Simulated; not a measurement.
# SnPt3: response to strain

SnPt3 is deformed so: zz strain of +2 %. What stress and forces result, by LAPW, PAW and all-electron datasets made for the crystal?

Computed with an electronic-structure code (DFT LDA, scalar-relativistic, unless a step's input says otherwise).

### 1 The starting structure

The structure is cubic, space group Pm-3m (No. 221). The conventional cell has a = 4.000 Å, b = 4.000 Å, c = 4.000 Å, α = 90.00°, β = 90.00°, γ = 90.00°. Around Sn (site symmetry m-3m) lie 12 Pt at 2.83 Å. Pt (site symmetry 4/mmm) has 4 Sn at 2.83 Å and 8 Pt at 2.83 Å in its first shell of neighbours.

As a file:

```cif
data_structure
_symmetry_space_group_name_H-M 'Pm-3m'
_symmetry_Int_Tables_number 221
_cell_length_a 4.0000
_cell_length_b 4.0000
_cell_length_c 4.0000
_cell_angle_alpha 90.000
_cell_angle_beta 90.000
_cell_angle_gamma 90.000
_cell_volume 64.00
loop_
_atom_site_label
_atom_site_type_symbol
_atom_site_symmetry_multiplicity
_atom_site_Wyckoff_symbol
_atom_site_fract_x
_atom_site_fract_y
_atom_site_fract_z
_atom_site_occupancy
Sn1 Sn 1 a 0.00000 0.00000 0.00000 1
Pt1 Pt 3 c 0.00000 0.50000 0.50000 1
```

The file gives the conventional cell by its symmetry; the runs use the cell typed in the input.

Atoms are numbered in the order of the input: Sn1, Pt2, Pt3, Pt4.

### 2 After the deformation

Space group Pm-3m before, P4/mmm after.

### 3 LAPW, all electrons

input.yaml

```yaml
crystal:
  lattice:
    - [4.0, 0.0, 0.0]
    - [0.0, 4.0, 0.0]
    - [0.0, 0.0, 4.08]
  atoms:
    - { symbol: Sn, position: [0.0, 0.0, 0.0] }
    - { symbol: Pt, position: [0.0, 0.5, 0.5] }
    - { symbol: Pt, position: [0.5, 0.0, 0.5] }
    - { symbol: Pt, position: [0.5, 0.5, 0.0] }
kpoints:
  mp_grid: { grid: [8, 8, 8] }
  band_path:
    path:
      - [0.0, 0.0, 0.0]
      - [0.0, 0.5, 0.0]
      - [0.5, 0.5, 0.0]
      - [0.0, 0.0, 0.0]
      - [0.0, 0.0, 0.5]
      - [0.0, 0.5, 0.5]
      - [0.5, 0.5, 0.5]
      - [0.0, 0.0, 0.5]
      - [0.0, 0.5, 0.0]
    npoints: 5
scf:
  occupations: { method: fermi_dirac, width: 0.05 }
hamiltonian:
  xc: lda
  pseudopotentials: { kind: all_electron, lapw: { basis_error: 0.0005 } }
output:
  forces: true
  stress: true
  eigenvalues: true
```

On the command line:

```sh
$ dft run input.yaml --threads 1 --pin off --max-ram 4096MiB --backend cpu --events-out ev --progress --plain --runs-dir out
```

Output, cut to the lines that bear on the results:

```text
LAPW: plane waves up to 8.529 Å⁻¹, error target 5.0e-4 eV per atom; small_component_spin mean_spin; Sn in spheres of 1.414 Å, 22 of its electrons in bands, Dirac shells []; Pt in spheres of 1.414 Å, 42 of its electrons in bands, Dirac shells []
[...]
Pseudopotentials: kind: all_electron
Pseudopotential: Sn, LAPW, valence charge 22, Koelling and Harmon's equation, gaussian nucleus
Pseudopotential: Pt, LAPW, valence charge 42, Koelling and Harmon's equation, gaussian nucleus
Functional definition: SPW92
[...]
Crystal: 4 atoms, lattice volume = 65.280 Å³
Basis set: ecut = 277.1461699441687 eV, 707 PW (Γ), exchange–correlation at level 2
Bands: 89, of which v1, the nominal top of the filled ones, is band 74 counted from 1 (73 counted from 0)
Symmetry: 16 space group operations
Space group: P4/mmm (ITA 123), of the structure as read, at distance tolerance 4.0e-5 Å
k-points: 75 of 512
[...]
SCF iter   1: F=—  HF=-1669985.853520 eV  |F-HF|=—  |Δ(HF+E_count)|=         —  Δρ=2.41e-2  dr2=1.98e-1  ethr=1.33e-4  ⟨swp⟩=3.0  Hψ=42277  notcnv=0
[...]
the basis was enlarged: its passes take 1.2 MiB over the memory plan, 1 of 1 planned eigensolver slots
[...]
SCF iter  12: F=-1669984.862491 eV  HF=-1669984.862491 eV  |F-HF|=7.45e-9  |Δ(HF+E_count)|=   5.17e-8  Δρ=3.15e-6  dr2=7.62e-9  ethr=1.10e-10  ⟨swp⟩=2.0  Hψ=19523  notcnv=0
[...]
NSCF: frozen V_eff on 41 k-points
SCF converged after 12 iterations
Free energy (F): -1669984.862491 eV
[...]
E sigma→0 (E₀):  -1669984.857033 eV
Entropy (-TS):   -0.010916 eV (-2.729 meV/atom)
Fermi energy:    25.840902 eV
[...]
--- Forces (eV/Å), atoms counted from 1 ---
  atom   1  Sn    -0.00000000     0.00000000     0.00000000
  atom   2  Pt    -0.00000000     0.00000000     0.00000000
  atom   3  Pt    -0.00000000     0.00000000     0.00000000
  atom   4  Pt     0.00000000     0.00000000     0.00000000
[...]
--- Stress (GPa, compression-positive) ---
       -7.020600       0.000000       0.000000
        0.000000      -7.020600       0.000000
        0.000000       0.000000      -9.276059
  P = ⅓ Tr σ = -7.7724 GPa (-77.724 kbar)
--- Band table (eV; the first three rows and the last of 75) ---
[...]
```

Run time: 3.6 min. Hardware: 1 thread of Arm Neoverse V2, shared host; peak memory 1.2 GiB.

Result: pressure -7.77 GPa; no gap.

### 4 PAW on the default files

input.yaml

```yaml
crystal:
  lattice:
    - [4.0, 0.0, 0.0]
    - [0.0, 4.0, 0.0]
    - [0.0, 0.0, 4.08]
  atoms:
    - { symbol: Sn, position: [0.0, 0.0, 0.0] }
    - { symbol: Pt, position: [0.0, 0.5, 0.5] }
    - { symbol: Pt, position: [0.5, 0.0, 0.5] }
    - { symbol: Pt, position: [0.5, 0.5, 0.0] }
kpoints:
  mp_grid: { grid: [8, 8, 8] }
scf:
  occupations: { method: fermi_dirac, width: 0.05 }
hamiltonian:
  xc: lda
  pseudopotentials: { kind: paw }
output:
  forces: true
  stress: true
  eigenvalues: true
  efg: { contact_densities: true }
```

On the command line:

```sh
$ dft run input.yaml --threads 1 --pin off --max-ram 4096MiB --backend cpu --events-out ev --progress --plain --runs-dir out
```

Output, cut to the lines that bear on the results:

```text
Sn, Pt: output.efg is read without spin–orbit coupling, which moves field gradients at and beside such atoms by some per cent and up to a factor of two; PAW files take it under magnetization.noncollinear and magnetization.spin_orbit
[...]
Pseudopotentials: kind: paw
Pseudopotential: Sn, paw, valence charge 14, recommended cutoff 420 eV (normal)
Pseudopotential: Pt, paw, valence charge 18, recommended cutoff 420 eV (normal)
Functional definition: SPW92
[...]
Crystal: 4 atoms, lattice volume = 65.280 Å³
Basis set: ecut = 420 eV, 1301 PW (Γ)
Bands: 41, of which v1, the nominal top of the filled ones, is band 34 counted from 1 (33 counted from 0)
Symmetry: 16 space group operations
Space group: P4/mmm (ITA 123), of the structure as read, at distance tolerance 4.0e-5 Å
k-points: 75 of 512
[...]
--- Stress (GPa, compression-positive) ---
       -7.019684       0.000000       0.000000
        0.000000      -7.019684       0.000000
        0.000000       0.000000      -9.274348
  P = ⅓ Tr σ = -7.7712 GPa (-77.712 kbar)
--- PAW observables at the nuclei: V_zz in 10²¹ V/m², potentials from the cell's mean, atoms counted from 1 ---
  atom   1  Sn V_zz =    +0.886424   η = 0.0000   by run symmetry: allowed
            electrostatic potential = -8186.223127 V   contact ρ = 1231405.549032 e/Å³
  atom   2  Pt V_zz =   -15.534229   η = 0.1325   by run symmetry: allowed
            electrostatic potential = -16126.702252 V   contact ρ = 12038486.735706 e/Å³
  atom   3  Pt V_zz =   -15.534229   η = 0.1325   by run symmetry: allowed
            electrostatic potential = -16126.702252 V   contact ρ = 12038486.735706 e/Å³
  atom   4  Pt V_zz =   -14.470786   η = 0.0000   by run symmetry: allowed
            electrostatic potential = -16126.662944 V   contact ρ = 12038490.148610 e/Å³
--- Band table (eV; the first three rows and the last of 75) ---
[...]
```

Run time: 10 s. Hardware: 1 thread of Arm Neoverse V2, shared host; peak memory 0.48 GiB.

In short: pressure -7.77 GPa; no gap; Vzz Sn1 0.89 (η = 0.00), Pt2 -15.53 (η = 0.13), Pt4 -14.47 (η = 0.00) (10²¹ V/m²).

### 5 All-electron PAW on datasets made for the crystal

Changes to input.yaml since step 4:

```diff
@@ -16,3 +16,3 @@
   xc: lda
-  pseudopotentials: { kind: paw }
+  pseudopotentials: { kind: all_electron, datasets: crystal }
 output:
```

On the command line:

```sh
$ dft run input.yaml --threads 1 --pin off --max-ram 4096MiB --backend cpu --events-out ev --progress --plain --runs-dir out
```

Output, cut to the lines that bear on the results:

```text
[...]
band count auto-derived: 28 (N_el = 44.0; filled up to band 22; 27 by the electrons, moments and atoms)
Sn, Pt: output.efg is read without spin–orbit coupling, which moves field gradients at and beside such atoms by some per cent and up to a factor of two; PAW files take it under magnetization.noncollinear and magnetization.spin_orbit
[...]
Pseudopotentials: kind: all_electron
Pseudopotential: Sn, paw, valence charge 14, recommended cutoff 260 eV (normal), Koelling and Harmon's equation, gaussian nucleus
Pseudopotential: Pt, paw, valence charge 18, recommended cutoff 260 eV (normal), Koelling and Harmon's equation, gaussian nucleus
Functional definition: SPW92
[...]
Crystal: 4 atoms, lattice volume = 65.280 Å³
Basis set: ecut = 260 eV, 619 PW (Γ)
Bands: 28, of which v1, the nominal top of the filled ones, is band 22 counted from 1 (21 counted from 0)
[...]
        0.000000      -7.017508       0.000000
        0.000000       0.000000      -9.272981
  P = ⅓ Tr σ = -7.7693 GPa (-77.693 kbar)
  It holds what live shells' own plane waves past their cutoff add
--- PAW observables at the nuclei: V_zz in 10²¹ V/m², potentials from the cell's mean, atoms counted from 1 ---
  atom   1  Sn V_zz =    +0.884654   η = 0.0000   by run symmetry: allowed
            electrostatic potential = -8182.134439 V   contact ρ = 1231287.953294 e/Å³
  atom   2  Pt V_zz =   -15.934945   η = 0.1342   by run symmetry: allowed
            electrostatic potential = -16120.232170 V   contact ρ = 12031126.075140 e/Å³
  atom   3  Pt V_zz =   -15.934945   η = 0.1342   by run symmetry: allowed
            electrostatic potential = -16120.232170 V   contact ρ = 12031126.075132 e/Å³
  atom   4  Pt V_zz =   -14.834783   η = -0.0000   by run symmetry: allowed
            electrostatic potential = -16120.192194 V   contact ρ = 12031129.510125 e/Å³
--- Band table (eV; the first three rows and the last of 75) ---
[... band rows left out ...]
[...]
```

Wall time 25 s (1 thread of Arm Neoverse V2, shared host); peak memory 0.89 GiB.

This run gives: pressure -7.77 GPa; no gap; Vzz Sn1 0.88 (η = 0.00), Pt2 -15.93 (η = 0.13), Pt4 -14.83 (η = 0.00) (10²¹ V/m²).

### 6 Side by side

Stress (GPa, compression positive):

| method | xx | yy | zz | yz | xz | xy |
| --- | --- | --- | --- | --- | --- | --- |
| LAPW | -7.02 | -7.02 | -9.28 | 0.00 | 0.00 | 0.00 |
| PAW | -7.02 | -7.02 | -9.27 | 0.00 | 0.00 | 0.00 |
| crystal datasets | -7.02 | -7.02 | -9.27 | 0.00 | 0.00 | 0.00 |

| method | pressure (GPa) | Vzz Sn1 (10²¹ V/m²) | Vzz Pt2 (10²¹ V/m²) | Vzz Pt4 (10²¹ V/m²) | SCF cycles, by the record's count |
| --- | --- | --- | --- | --- | --- |
| LAPW | -7.77 | – | – | – | 12 |
| PAW | -7.77 | 0.89 | -15.53 | -14.47 | 6 |
| crystal datasets | -7.77 | 0.88 | -15.93 | -14.83 | 10 |

### 7 What came out

| quantity | value |
| --- | --- |
| pressure | LAPW -7.77, PAW -7.77, crystal datasets -7.77 GPa |
| largest shear or deviatoric stress (LAPW) | 1.50 GPa |

**Reading.** The largest part of the stress beyond the pressure is 1.50 GPa in size, in the zz component; the atoms are carried along and not relaxed. No run of the undeformed cell stands beside it, so pressure and stress hold what the given cell had before the change, as far as its symmetry allows. PAW: stress within 0.01 GPa of LAPW. Crystal datasets: stress within 0.01 GPa of LAPW. Spin-orbit coupling is left out, though the cell holds Pt; in elements this heavy it can shift bands and gaps by tenths of an eV.
